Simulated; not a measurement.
Geometry optimisation, DFT PBE, scalar-relativistic, plane waves, PAW.

Input:

```yaml
crystal:
  lattice:
    - [7.166, 0.0, 0.0]
    - [0.0, 7.166, 0.0]
    - [0.0, 0.0, 17.27025]
  atoms:
    - { symbol: Si, position: [0.25, 0.25, 0.1616363] }
    - { symbol: Si, position: [0.5, 0.0, 0.2653696] }
    - { symbol: O, position: [0.125, 0.125, 0.1097697] }
    - { symbol: O, position: [0.625, 0.875, 0.213503] }
    - { symbol: O, position: [0.875, 0.875, 0.1097697] }
    - { symbol: O, position: [0.375, 0.125, 0.213503] }
    - { symbol: Si, position: [0.25, 0.75, 0.3691029] }
    - { symbol: Si, position: [0.5, 0.5, 0.057903] }
    - { symbol: O, position: [0.125, 0.625, 0.3172363] }
    - { symbol: O, position: [0.625, 0.375, 0.4209696] }
    - { symbol: O, position: [0.875, 0.375, 0.3172363] }
    - { symbol: O, position: [0.375, 0.625, 0.4209696] }
    - { symbol: Si, position: [0.75, 0.25, 0.3691029] }
    - { symbol: Si, position: [0.0, 0.0, 0.057903] }
    - { symbol: O, position: [0.625, 0.125, 0.3172363] }
    - { symbol: O, position: [0.125, 0.875, 0.4209696] }
    - { symbol: O, position: [0.375, 0.875, 0.3172363] }
    - { symbol: O, position: [0.875, 0.125, 0.4209696] }
    - { symbol: Si, position: [0.75, 0.75, 0.1616363] }
    - { symbol: Si, position: [0.0, 0.5, 0.2653696] }
    - { symbol: O, position: [0.625, 0.625, 0.1097697] }
    - { symbol: O, position: [0.125, 0.375, 0.213503] }
    - { symbol: O, position: [0.375, 0.375, 0.1097697] }
    - { symbol: O, position: [0.875, 0.625, 0.213503] }
    - { symbol: F, position: [0.3515312, -0.006727, 0.5107193] }
    - { symbol: F, position: [0.2216031, -0.156344, 0.5136145] }
basis:
  ecutwfc: 420.0
kpoints:
  mp_grid: { grid: [2, 2, 1] }
hamiltonian:
  xc: pbe
  pseudopotentials: { kind: paw, paw: { folder: soft_1 } }
scf:
  occupations: { method: gaussian, width: 0.02 }
  lower_state_search: "off"
relax:
  f_tol: 0.03
  max_steps: 60
  adjacent_minimum: "off"
  constraints: [{ sites: [2, 4, 7, 13, 20, 22] }]
output:
  write_density: true
  write_potential: true
  elf: true
  volumetric_format: npy
```

Run as:

```bash
$ dft run input.yaml --threads 2 --pin off --max-ram 5120MiB --backend cpu --events-out ev --progress --plain --runs-dir out
```

Q: Where does it end, and by what steps?

A: It did not converge within its limit. Limits of this set-up: coarse k mesh, thin slab, slab without dipole correction, no dispersion correction for a molecule that may bind weakly. After 59 steps the energy has fallen by 8.961 eV; F25 moved furthest, 2.44 Å. Joined: O10–O12 (2.53 → 1.49 Å), O16–F26 (1.76 → 1.46 Å), O18–F25 (3.87 → 1.46 Å).

```csv
step,energy less start (eV),largest force component (eV/Å),accepted
0,0.0000,3.821,yes
3,-3.1813,0.797,yes
6,-4.1354,0.531,yes
9,-4.9066,0.813,yes
12,-5.2632,0.572,yes
15,-5.4729,0.384,yes
18,-5.6189,0.304,yes
21,-6.1921,0.297,yes
24,-6.4042,0.751,yes
27,-6.4863,0.212,yes
30,-6.5889,0.202,yes
33,-6.6548,0.112,yes
36,-6.7725,0.376,yes
39,-7.5647,1.538,yes
42,-8.5399,2.074,yes
45,-8.8356,0.133,yes
48,-8.8635,0.187,yes
51,-8.8950,0.279,no
54,-8.9157,0.141,yes
57,-8.9232,0.550,yes
59,-8.9605,0.124,yes
```

```xyz
26
Lattice="7.1660 0.0000 0.0000 0.0000 7.1660 0.0000 0.0000 0.0000 17.2703" Properties=species:S:1:pos:R:3
Si 1.637 1.940 2.883
Si 3.576 0.304 4.701
O 0.896 0.896 1.896
O 4.133 6.610 3.441
O 6.270 6.270 1.896
O 2.334 1.193 4.150
Si 2.410 5.074 6.241
Si 3.583 3.583 1.000
O 1.134 4.902 5.266
O 4.114 3.265 7.056
O 6.614 3.004 5.922
O 3.392 3.772 5.857
Si 5.291 2.241 6.455
Si 0.000 0.000 1.000
O 4.750 1.264 5.284
O 1.798 5.027 7.803
O 3.108 6.495 5.918
O 5.898 1.451 7.810
Si 5.211 5.541 2.868
Si -0.016 3.910 4.685
O 4.479 4.479 1.896
O 0.556 3.006 3.467
O 2.687 2.687 1.896
O 5.937 4.821 4.127
F 4.803 0.593 8.241
F 2.921 -1.798 8.664
```

Run time: 17 min on 2 threads of Arm Neoverse V1 (shared host), peak memory 1.3 GiB.
